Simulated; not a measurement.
**P2W (001): surface energy and levels**

Aim: for P2W, cut the (001) surface, relax it and get its surface energy and levels.

Computed with an electronic-structure code (DFT PBEsol, scalar-relativistic, plane waves, PAW, unless a step's input says otherwise).

2 further runs of the same task are left out: 1 that didn't finish, 1 set aside as unsound or not needed.

### Step 1. The structure to begin with

Symmetry: C2/m, No. 12, monoclinic system. Conventional cell: a = 8.456 Å, b = 3.147 Å, c = 7.450 Å, α = 90.00°, β = 119.23°, γ = 90.00°. P (site symmetry m) has 1 P at 2.19 Å and 3 W at 2.45 to 2.47 Å as nearest neighbours. P (site symmetry m) is surrounded by 5 W at 2.49 to 2.62 Å. W (site symmetry m) has 8 P at 2.45 to 2.62 Å as nearest neighbours.

Structure file:

```cif
data_structure
_symmetry_space_group_name_H-M 'P 1'
_symmetry_Int_Tables_number 1
_cell_length_a 4.5116
_cell_length_b 4.5116
_cell_length_c 7.4503
_cell_angle_alpha 117.232
_cell_angle_beta 117.232
_cell_angle_gamma 40.827
_cell_volume 86.52
loop_
_atom_site_label
_atom_site_type_symbol
_atom_site_fract_x
_atom_site_fract_y
_atom_site_fract_z
_atom_site_occupancy
P1 P 0.13856 0.13856 0.02461 1
P2 P 0.86144 0.86144 0.97539 1
P3 P 0.60123 0.60123 0.39942 1
P4 P 0.39877 0.39877 0.60058 1
W1 W 0.84240 0.84240 0.29381 1
W2 W 0.15760 0.15760 0.70619 1
```

It is the result of an earlier relaxation at this level (volume 14.42 Å³/atom; gap on the mesh: none (metal)).

### Step 2. Bulk reference on the slab's mesh

Contents of input.yaml:

```yaml
crystal:
  lattice:
    - [3.1472024722, 0.0, 0.0]
    - [-1.5736012361, 4.2282262513, 0.0]
    - [1.5736012361, -0.590600629, 6.5018870667]
  atoms:
    - { symbol: P, position: [0.8614359389, 0.7474785103, 0.0246066326] }
    - { symbol: P, position: [0.1385640611, 0.2525214897, 0.9753933674] }
    - { symbol: P, position: [0.3987718556, 0.1969597939, 0.3994160827] }
    - { symbol: P, position: [0.6012281444, 0.8030402061, 0.6005839173] }
    - { symbol: W, position: [0.157598922, 0.6090089432, 0.2938110992] }
    - { symbol: W, position: [0.842401078, 0.3909910568, 0.7061889008] }
basis:
  ecutwfc: 420
kpoints:
  mp_grid: { grid: [12, 8, 6] }
hamiltonian:
  xc: pbesol
scf:
  occupations: { method: gaussian, width: 0.1 }
output:
  forces: true
  stress: true
  eigenvalues: true
```

Started as:

```bash
dft run input.yaml --threads 2 --pin off --max-ram 5632MiB --backend cpu --events-out ev --progress --plain --runs-dir out
```

Log, cut to the lines that bear on the results:

```text
Warning: crystal.symmetry: narrowed to the stabiliser of the k-point mesh — unitary ops 4 → 2; excluded 2 operations that carry a point of the 12×8×6 mesh (shift [0, 0, 0]) off the mesh (the run samples exactly the mesh kpoints.mp_grid names, as under crystal.symmetry.detect: false, and [...]
Warning: RAYON_NUM_THREADS=2 ignored (pool sized by the plan → 2); use --threads N
[...]
Pseudopotentials: kind: paw
Pseudopotential: P, paw, valence charge 5, recommended cutoff 420 eV (normal), P.paw
Pseudopotential: W, paw, valence charge 14, recommended cutoff 420 eV (normal), W.paw
Functional definition: PBEsol
[...]
Crystal: 6 atoms, lattice volume = 86.521 Å³
Basis set: ecut = 420 eV, 1715 PW (Γ), exchange–correlation on 48×64×90 points (8 copies of the dense FFT grid, shifted against one another)
[...]
SCF iter   7: F=-23476.185632 eV  HF=-23476.185632 eV  |F-HF|=2.03e-9  |Δ(HF+E_count)|=   1.17e-8  Δρ=2.11e-6  dr2=5.12e-9  ethr=2.08e-10  ⟨swp⟩=9.2  Hψ=38771  notcnv=0
[...]
SCF converged after 7 iterations
Free energy (F): -23476.185632 eV
[...]
E sigma→0 (E₀):  -23476.182447 eV
Entropy (-TS):   -0.006372 eV (-1.062 meV/atom)
Fermi energy:    15.865360 eV
[...]
--- Forces (eV/Å), atoms counted from 1 ---
  atom   1  P      0.00680844     0.00358671    -0.00887651
  atom   2  P     -0.00680844    -0.00358671     0.00887651
  atom   3  P      0.00155302     0.00095905    -0.00635003
  atom   4  P     -0.00155302    -0.00095905     0.00635003
  atom   5  W     -0.01086838    -0.01010520    -0.01460765
  atom   6  W      0.01086838     0.01010520     0.01460765
[...]
--- Stress (GPa, compression-positive) ---
       -0.074220      -0.003478      -0.004062
       -0.003478      -0.048561       0.042512
       -0.004062       0.042512       0.096456
  P = ⅓ Tr σ = -0.0088 GPa (-0.088 kbar)
--- Band table (eV; the first three rows and the last of 292) ---
[...]
```

It took 15 s on 2 threads of Arm Neoverse V2, shared host; peak memory 0.75 GiB.

The bulk reference has the slab's in-plane cell, mesh and smearing. Its energy with the smearing taken to zero: -3912.6971 eV/atom.

### Step 3. Cutting the (001) slab

Planes are indexed in the bulk's conventional cell (C2/m (No. 12)), a = 8.456 Å, b = 3.147 Å, c = 7.450 Å, α = 90.00°, β = 119.23°, γ = 90.00°.

The slab is a (001) slab, 11.3 Å thick as cut, with 15 Å of vacuum; its outer planes are P (top) and W (bottom).

The slab as cut. Its planes from the bottom up:

| plane | atoms per cell | height over the lowest (Å) |
| --- | --- | --- |
| 1 | W | 0.00 |
| 2 | P | 0.69 |
| 3 | P | 1.99 |
| 4 | W | 2.68 |
| 5 | P2 | 4.59 |
| 6 | W | 6.50 |
| 7 | P | 7.19 |
| 8 | P | 8.50 |
| 9 | W | 9.18 |
| 10 | P2 | 11.09 |

### Step 4. The slab as cut, atoms at the bulk's places

The cell repeats along c, and a dipole correction in the vacuum removes the field between the copies.

Contents of input.yaml:

```yaml
crystal:
  lattice:
    - [3.1472024722, 0.0, 0.0]
    - [-1.5736012361, 4.2282262513, 0.0]
    - [0.0, 0.0, 26.2534370937]
  atoms:
    - { symbol: W, position: [0.2839846354, 0.5679692709, 0.2856768801] }
    - { symbol: P, position: [0.5705845839, 0.1411691678, 0.3118308527] }
    - { symbol: P, position: [0.8595751812, 0.7191503624, 0.3616517786] }
    - { symbol: W, position: [0.1461751297, 0.2923502594, 0.3878057512] }
    - { symbol: P, position: [0.558139043, 0.1162780859, 0.4544765278] }
    - { symbol: P, position: [0.3021804873, 0.6043609746, 0.4666646117] }
    - { symbol: W, position: [0.7141444006, 0.4282888011, 0.5333353883] }
    - { symbol: P, position: [0.000744349, 0.0014886981, 0.559489361] }
    - { symbol: P, position: [0.2897349463, 0.5794698927, 0.6093102868] }
    - { symbol: W, position: [0.5763348948, 0.1526697897, 0.6354642595] }
    - { symbol: P, position: [0.9882988081, 0.9765976162, 0.7021350361] }
    - { symbol: P, position: [0.7323402524, 0.4646805049, 0.7143231199] }
basis:
  ecutwfc: 420
kpoints:
  mp_grid: { grid: [12, 8, 1] }
hamiltonian:
  xc: pbesol
scf:
  occupations: { method: gaussian, width: 0.1 }
output:
  forces: true
  eigenvalues: true
  write_density: true
  write_potential: true
  elf: true
  volumetric_format: npy
efield:
  axis: 3
  dipole_correction: true
  ramp_width: 0.04
```

Started as:

```bash
dft run input.yaml --threads 2 --pin off --max-ram 5632MiB --backend cpu --events-out ev --progress --plain --runs-dir out
```

Log:

```text
Warning: crystal.symmetry: narrowed to the stabiliser of the k-point mesh — unitary ops 2 → 1; excluded 1 operation that carries a point of the 12×8×1 mesh (shift [0, 0, 0]) off the mesh (the run samples exactly the mesh kpoints.mp_grid names, as under crystal.symmetry.detect: false, and its converged state has the mesh's symmetry, not the crystal's; ε∞, the Born charges and the force constants of a linear response (`dielectric:` by the response, `phonons.method: dfpt`) are averaged over those of the crystal's operations that the state keeps within a tolerance, where `mesh_tensors`, `unaveraged_element` or `gamma_mean_max_change_ev_ang2` stands beside them; a row that `dielectric.field_direction` solves alone is averaged likewise, with nothing beside; a Γ-centred mesh of equal divisions is mapped onto itself by every operation and keeps the whole group, as does a half-shifted one under kpoints.further_shifts: images)
Warning: RAYON_NUM_THREADS=2 ignored (pool sized by the plan → 2); use --threads N
Engine: dft, aarch64-unknown-linux-gnu
Pseudopotentials: kind: paw
Pseudopotential: W, paw, valence charge 14, recommended cutoff 420 eV (normal), W.paw
Pseudopotential: P, paw, valence charge 5, recommended cutoff 420 eV (normal), P.paw
Functional definition: PBEsol
  exchange = pbesol_x
  correlation = pbesol_c
Crystal: 12 atoms, lattice volume = 349.357 Å³
Basis set: ecut = 420 eV, 6885 PW (Γ), exchange–correlation on 48×64×360 points (8 copies of the dense FFT grid, shifted against one another)
Bands: 60, of which v1, the nominal top of the filled ones, is band 48 counted from 1 (47 counted from 0)
Symmetry: 1 space group operations
k-points: 50 of 96 (time reversal used)
Non-local potential: W, projectors of the file, l = 0: 3, l = 1: 2, l = 2: 2, l = 3: 1
Non-local potential: P, projectors of the file, l = 0: 2, l = 1: 2, l = 2: 2
PAW form: soft (Blöchl's): semilocal exchange-correlation on the pseudo side does not see the compensation charge
PAW frozen core: W, regenerated for the run's functional, and the local potential with it (the file was generated under x = pbe(κ = 0.804, μ = 0.2195149727645171), c = pbe(β = 0.06672455060314922))
PAW frozen core: P, regenerated for the run's functional, and the local potential with it (the file was generated under x = pbe(κ = 0.804, μ = 0.2195149727645171), c = pbe(β = 0.06672455060314922))
PAW one-centre angular grid: W, 590 points (default); XC on 64 Gauss nodes
PAW one-centre angular grid: P, 110 points (default); XC on 64 Gauss nodes
Initial density: superposition of atomic densities (neutral atoms: chi_scale 0, normalization atom), corrected by the library's trained network
Initial wavefunctions: pseudopotential atomic-orbital guess
Functional: x = pbesol(κ = 0.804, μ = 0.12345679012345678), c = pbesol(β = 0.046)
SCF iter   1: F=—  HF=-46947.658490 eV  |F-HF|=—  |Δ(HF+E_count)|=         —  Δρ=7.62e-3  dr2=4.19e0  ethr=1.77e-3  p=0.006 e·Å  D=3.26e-3 V/Å  ΔV_dip=-0.09 eV  dr2_dipole=4.11e0  V_vac-E_F(+/−)=4.72/4.81 eV  ⟨swp⟩=9.5  Hψ=16829  notcnv=0
efield: sawtooth ramp at fractional position 0.9800 (placed from the atoms, in the widest stretch of the axis that holds none; the zero of the levels goes with the place), width 0.0400; the density the first Hamiltonian is built on has a dipole p = 0.006 e·Å; the dipole correction subtracts the counter field D = 3.26e-3 V/Å, which shifts the + side's vacuum level by -0.09 eV against the − side's; the planar-averaged density in the ramp window peaks in size at 6.6e-5 e/Å³
preconditioner: auto → LDOS  [metal: Δε(μ)=0.008 eV  Ē_g=7.475 eV  σ=0.100 eV  W_gap=0.05  n_scr=64 (ndim 8)  ℏωp=15.9 eV  f_vac=0.439  D(μ)=8.61/eV (n_scr^D=42)  β→1.0]
SCF iter   2: F=—  HF=-46947.550278 eV  |F-HF|=—  |Δ(HF+E_count)|=   1.08e-1  Δρ=3.43e-3  dr2=8.06e-2  ethr=1.77e-3  p=-0.079 e·Å  D=-4.10e-2 V/Å  ΔV_dip=1.08 eV  dr2_dipole=1.11e-4  V_vac-E_F(+/−)=5.43/4.35 eV  ⟨swp⟩=2.0  Hψ=3930  notcnv=0  defer=174
SCF iter   3: F=—  HF=-46947.547760 eV  |F-HF|=—  |Δ(HF+E_count)|=   2.52e-3  Δρ=1.99e-3  dr2=4.61e-2  ethr=8.40e-5  p=-0.072 e·Å  D=-3.75e-2 V/Å  ΔV_dip=0.99 eV  dr2_dipole=4.61e-4  V_vac-E_F(+/−)=5.42/4.44 eV  ⟨swp⟩=2.3  Hψ=5452  notcnv=0  defer=180
SCF iter   4: F=—  HF=-46947.541427 eV  |F-HF|=—  |Δ(HF+E_count)|=   6.33e-3  Δρ=4.45e-4  dr2=1.46e-3  ethr=4.81e-5  p=-0.076 e·Å  D=-3.94e-2 V/Å  ΔV_dip=1.04 eV  dr2_dipole=1.35e-5  V_vac-E_F(+/−)=5.41/4.38 eV  ⟨swp⟩=2.2  Hψ=4653  notcnv=0  defer=180
SCF iter   5: F=—  HF=-46947.541256 eV  |F-HF|=—  |Δ(HF+E_count)|=   1.71e-4  Δρ=1.57e-4  dr2=3.56e-4  ethr=1.52e-6  p=-0.077 e·Å  D=-4.01e-2 V/Å  ΔV_dip=1.05 eV  dr2_dipole=2.01e-6  V_vac-E_F(+/−)=5.42/4.36 eV  ⟨swp⟩=2.9  Hψ=5657  notcnv=0  defer=180
SCF iter   6: F=—  HF=-46947.541224 eV  |F-HF|=—  |Δ(HF+E_count)|=   3.21e-5  Δρ=7.86e-5  dr2=1.12e-4  ethr=3.71e-7  p=-0.078 e·Å  D=-4.04e-2 V/Å  ΔV_dip=1.06 eV  dr2_dipole=6.22e-8  V_vac-E_F(+/−)=5.42/4.36 eV  ⟨swp⟩=2.4  Hψ=4313  notcnv=0  defer=180
SCF iter   7: F=—  HF=-46947.541213 eV  |F-HF|=—  |Δ(HF+E_count)|=   1.04e-5  Δρ=2.35e-5  dr2=9.39e-6  ethr=1.16e-7  p=-0.079 e·Å  D=-4.08e-2 V/Å  ΔV_dip=1.07 eV  dr2_dipole=2.04e-7  V_vac-E_F(+/−)=5.42/4.34 eV  ⟨swp⟩=2.1  Hψ=3371  notcnv=0  defer=180
SCF iter   8: F=—  HF=-46947.541066 eV  |F-HF|=—  |Δ(HF+E_count)|=   1.48e-4  Δρ=1.06e-5  dr2=1.71e-6  ethr=9.78e-9  p=-0.079 e·Å  D=-4.10e-2 V/Å  ΔV_dip=1.08 eV  dr2_dipole=2.67e-7  V_vac-E_F(+/−)=5.42/4.34 eV  ⟨swp⟩=2.1  Hψ=4628  notcnv=0  defer=165
SCF iter   9: F=—  HF=-46947.541066 eV  |F-HF|=—  |Δ(HF+E_count)|=   2.16e-7  Δρ=4.66e-6  dr2=2.59e-7  ethr=1.79e-9  p=-0.079 e·Å  D=-4.11e-2 V/Å  ΔV_dip=1.08 eV  dr2_dipole=2.29e-8  V_vac-E_F(+/−)=5.42/4.34 eV  ⟨swp⟩=2.4  Hψ=4556  notcnv=0  defer=165
SCF iter  10: F=-46947.541066 eV  HF=-46947.541066 eV  |F-HF|=9.22e-9  |Δ(HF+E_count)|=   6.42e-9  Δρ=1.84e-6  dr2=3.76e-8  ethr=1.04e-10  p=-0.079 e·Å  D=-4.11e-2 V/Å  ΔV_dip=1.08 eV  dr2_dipole=9.11e-10  V_vac-E_F(+/−)=5.42/4.34 eV  ⟨swp⟩=24.3  Hψ=30191  notcnv=0
SCF 1 converged in 10 iterations: F = -46947.541066 eV  dr2 = 3.76e-8
WARN: The output density's exchange-correlation potential varies sharply where the density is thin. Do not read a vacuum level from v_tot or v_xc, or from such a field of the output density. On a cell that repeats whose density bears no net charge and no dipole along the vacuum's axis use v_es (v_loc + v_h of the components); under efield.dipole_correction with no amplitude use v_es + v_field, which holds any external_charges[].barrier, or the levels of the report's work_function block, which leave it out; under a non-zero efield.amplitude the vacuum is tilted and has no level; on a cell that repeats and bears such a dipole with no correction it is tilted too, and efield.dipole_correction with no amplitude gives each side of its ramp a level where efield: is served; in a cell that repeats whose density bears a net charge (total_charge, or a fill off its count) it is curved and has none; of a slab under crystal.periodic whose density bears no net charge use v_es, which has a level on each side, short of where the two are joined; of another it falls or rises all the way out and has none; of a slab beside external_charges read slab_vacuum_level instead, which it has where they leave it neutral. The grid or the basis barely resolves most such structure, and the values can differ between equally converged runs; as a rule a tighter scf.convergence.dr2_threshold does not remove it. Where the density itself ripples (under the LDA too) a higher basis.ecutwfc lessens it. The files hold the spikes' plane waves up to the density's cutoff. Files: v_tot_of_output_density and the like, and their columns of v_z.tsv (output.write_potential); v_xc_of_output_density and the like, and their columns of v_comp_z.tsv (output.write_potential_components). Measured: with its Gaussian average of σ = 0.25 Å subtracted twice, the exchange-correlation potential is over 0.1 eV at 41 of the grid points where the equally averaged density (valence and model cores) is under 1e-3 e/Å³, and 0.238 eV at the most among them, at an averaged density of 2.3e-8 e/Å³. The input density's (outcome.potential() and, of a run that writes arrays, v_tot and v_xc) is over 0.1 eV, so measured, at 13 points of its own thin density, 0.116 eV at the most. See output.write_potential in the manual, Limitations
SCF converged after 10 iterations
Free energy (F): -46947.541066 eV
Harris-Foulkes:  -46947.541066 eV  (|F-HF|=9.22e-9)
Internal energy: -46947.503945 eV  (E = F + TS)
E sigma→0 (E₀):  -46947.522505 eV
Entropy (-TS):   -0.037121 eV (-3.093 meV/atom)
Fermi energy:    5.344863 eV
Dipole field:    D = -0.041070 V/Å  (p = -0.079292 e·Å, saw-weighted, corrected)
Work function:   Φ+ = 5.4165 eV   Φ− = 4.3382 eV
Levels:          The Fermi level and band energies are counted from a zero that moves with the ramp; work functions are not
--- Per-component energies (eV) ---
  E_band       = -1355.322710
  E_kinetic    = 2383.364708
  E_local      = -76203.145577  (includes V_loc(G=0)·N_el)
  E_nonlocal   = 282.997889
  E_hartree    = 37102.191371
  E_xc         = -1555.989250
  E_vxc        = -1449.538695  (∫ρ·V_xc dr)
  E_paw        = -38178.408686  (= ΣΔE_a)
  E_vpaw       = -571.958692  (= ΣTr[D̂ρ^β])
  E_aug_tail   = -0.000218  (compensation charges beyond the density's cutoff)
  E_efield     = 0.001628  (sawtooth field / dipole correction)
  E_vefield    = -1.407750  (∫n·V_field dr)
  E_ewald      = 29220.228253
  E_core_change = 1.255937  (= ΣΔE_core)
  E_smearing   = -0.037121  (= −TS)
  E_closure    = 0.000000  (closes the sum)
  Σ components = -46947.541066   (vs F -46947.541066, Δ=0.00e0)
--- Forces (eV/Å), atoms counted from 1 ---
  atom   1  W     -0.00431035     0.09105185     2.19884956
  atom   2  P      0.00088438     0.25499751    -1.13384792
  atom   3  P      0.00217434    -0.19713538    -0.94818649
  atom   4  W      0.00219497    -0.09829928    -0.05103480
  atom   5  P     -0.00080464     0.01913606    -0.16746447
  atom   6  P     -0.00050952    -0.03757866    -0.01915269
  atom   7  W     -0.00181185     0.10129041     0.31343325
  atom   8  P     -0.00034167    -0.01003047    -0.01217235
  atom   9  P      0.00285650     0.03545407     0.19668121
  atom  10  W      0.00335001     0.07828650    -0.69885010
  atom  11  P     -0.00323968     1.06855181    -0.34209429
  atom  12  P     -0.00044291    -1.30571047     0.66382442
  max |Σ_I F_I| component: 1.47e-5 eV/Å
--- Band table (eV; the first three rows and the last of 50) ---
  k-point 0: bands = ["-68.8052", "-68.7136", "-68.6994", "-68.6481", "-33.2712", "-33.1726", "-33.0977", "-33.0627", "-33.0247", "-32.9900", "-32.9587", "-32.9579", "-32.9438", "-32.9393", "-32.8540", "-32.7085", "-9.9407", "-9.1486", "-8.3887", "-7.7560", "-5.1702", "-4.8315", "-3.1779", "-2.3015", "-2.0321", "-1.2428", "-1.0838", "-1.0606", "-0.5952", "-0.0070", "0.4968", "1.3499", "1.6000", "1.9373", "1.9854", "2.0530", "2.2827", "2.5626", "2.6446", "2.7264", "2.8402", "3.3589", "3.5804", "3.5821", "4.2652", "5.0180", "5.2390", "5.2409", "5.5694", "6.0638", "6.5437", "6.5730", "7.2406", "7.3131", "7.7737", "7.9145", "8.3329", "8.5540", "8.7228", "9.3066"]
  k-point 1: bands = ["-68.8051", "-68.7136", "-68.6994", "-68.6481", "-33.2711", "-33.1723", "-33.0993", "-33.0628", "-33.0265", "-32.9901", "-32.9596", "-32.9580", "-32.9438", "-32.9396", "-32.8547", "-32.7086", "-9.8072", "-9.0173", "-8.2718", "-7.6583", "-5.2241", "-4.9378", "-4.1547", "-3.0143", "-2.1210", "-1.7241", "-0.9814", "-0.1646", "0.0908", "0.5642", "0.8247", "1.2242", "1.7057", "1.9291", "1.9720", "2.1149", "2.2867", "2.5843", "2.6093", "2.8140", "2.8856", "3.4170", "3.5391", "3.5914", "4.2820", "4.8747", "5.2559", "5.2877", "5.6180", "6.0605", "6.4480", "6.4576", "7.1453", "7.3771", "7.5237", "7.7923", "7.9901", "8.4381", "8.7228", "8.9633"]
  k-point 2: bands = ["-68.8051", "-68.7136", "-68.6994", "-68.6481", "-33.2709", "-33.1717", "-33.1032", "-33.0630", "-33.0308", "-32.9904", "-32.9619", "-32.9582", "-32.9440", "-32.9405", "-32.8562", "-32.7087", "-9.4135", "-8.6321", "-7.9304", "-7.3727", "-5.7694", "-5.4001", "-5.1239", "-4.2098", "-2.6226", "-1.8121", "-0.2210", "0.0362", "0.7050", "1.0504", "1.4255", "1.6452", "1.8151", "1.9062", "2.1895", "2.2568", "2.2978", "2.6279", "2.8063", "2.8374", "3.2067", "3.4621", "3.6485", "3.7478", "4.3215", "4.7481", "5.1507", "5.3948", "5.6586", "5.6655", "6.1119", "6.5451", "6.9302", "7.1709", "7.4095", "7.4504", "7.9895", "8.1200", "8.5949", "8.6296"]
  k-point 49: bands = ["-68.7951", "-68.7036", "-68.6894", "-68.6387", "-33.3272", "-33.2325", "-33.2201", "-33.2028", "-33.1361", "-33.0739", "-33.0020", "-32.9620", "-32.9461", "-32.9324", "-32.9148", "-32.8306", "-7.1920", "-6.4699", "-6.1744", "-6.1314", "-5.5173", "-5.1646", "-4.7403", "-3.6329", "-2.0332", "-1.7424", "-1.3079", "-1.1494", "-0.7617", "-0.5479", "-0.1680", "0.0457", "0.4118", "0.6520", "1.0745", "1.6715", "1.8313", "1.8636", "2.1113", "2.3029", "2.3949", "2.6114", "2.6986", "3.5238", "4.4315", "4.5193", "4.9497", "5.4194", "5.5973", "6.1766", "6.9070", "6.9633", "7.3196", "7.5253", "7.5816", "8.0274", "8.1751", "8.3572", "8.3887", "8.7194"]
```

Wall time 67 s (2 threads of Arm Neoverse V2, shared host); peak memory 1 GiB.

From the log: work function 5.42 eV (top face), 4.34 eV (bottom face); dipole along +c -0.079 e·Å per cell.

Plane-averaged electrostatic potential energy of an electron across the slab, counted from the Fermi level:

(z (Å), V (eV)): (1.75, 4.34), (2.33, 4.34), (2.63, 4.34), (3.21, 4.34), (3.50, 4.33), (4.08, 4.32), (4.67, 4.28), (4.96, 4.23), (5.54, 3.92), (5.83, 3.54), (6.42, 1.33), (7.00, -6.56), (7.29, -11.02), (7.88, -16.12), (8.17, -13.90), (8.75, -6.67), (9.04, -7.70), (9.63, -15.60), (10.21, -13.75), (10.50, -10.00), (11.08, -2.99), (11.38, -5.38), (11.96, -16.50), (12.54, -10.92), (12.84, -4.98), (13.42, -6.17), (13.71, -10.51), (14.29, -16.59), (14.88, -11.45), (15.17, -7.66), (15.75, -10.57), (16.04, -14.71), (16.63, -14.67), (17.21, -6.62), (17.50, -2.98), (18.09, -9.15), (18.38, -14.96), (18.96, -11.79), (19.25, -4.58), (19.84, 3.51), (20.42, 5.09), (20.71, 5.28), (21.29, 5.39), (21.59, 5.41), (22.17, 5.42), (22.75, 5.42), (23.04, 5.42), (23.63, 5.42), (23.92, 5.42), (24.50, 5.42)

The maps below are laid out on this run's own conventional cell (a, b, c = 8.456, 3.147, 26.253 Å).

Density in a lattice plane of the grid's cell (edges 8.46 and 26.25 Å, at 0.000 of the third edge), which holds W and P.

Ten even steps from '0' (0.00 e/Å³) to '9' (5.11 e/Å³):
```
00000000
00000000
00000000
00000000
00000000
00000001
00004800
00010100
00000281
00100110
00111100
09100000
01000000
00921100
00100000
00000000
00000000
00000000
00000000
00000000
```
Columns run along the first of these edges and rows up along the second, over one cell in 8 and 20 even steps from the bottom left corner. Atoms in the plane (fractional): W at (0.28, 0.29), P at (0.57, 0.31), P at (0.86, 0.36), W at (0.15, 0.39), P at (0.56, 0.45), P at (0.30, 0.47), W at (0.71, 0.53), P at (0.00, 0.56), P at (0.29, 0.61), W at (0.58, 0.64), P at (0.99, 0.70), P at (0.73, 0.71).

ELF in the same plane.

Ten even steps from '0' (0.00) to '9' (0.94):
```
00000000
00000000
00000000
00000130
91100793
03112618
53556720
73181231
06412478
01854432
22784210
25312456
52314650
02649533
11313365
00000032
00000000
00000000
00000000
00000000
```
Columns run along the first of these edges and rows up along the second, over one cell in 8 and 20 even steps from the bottom left corner. Atoms in the plane (fractional): W at (0.28, 0.29), P at (0.57, 0.31), P at (0.86, 0.36), W at (0.15, 0.39), P at (0.56, 0.45), P at (0.30, 0.47), W at (0.71, 0.53), P at (0.00, 0.56), P at (0.29, 0.61), W at (0.58, 0.64), P at (0.99, 0.70), P at (0.73, 0.71).

Both are smooth fields of the valence electrons: close to the nuclei they are not physical.

The highest ELF values outside the cores: 0.96 beside P, off the lines to its neighbours, 1.0 Å from P; 0.92 on the P–W line, 0.8 Å from P; 0.92 in the shell around P, 0.7 Å from P.

(Continued in part 2 of 4.)
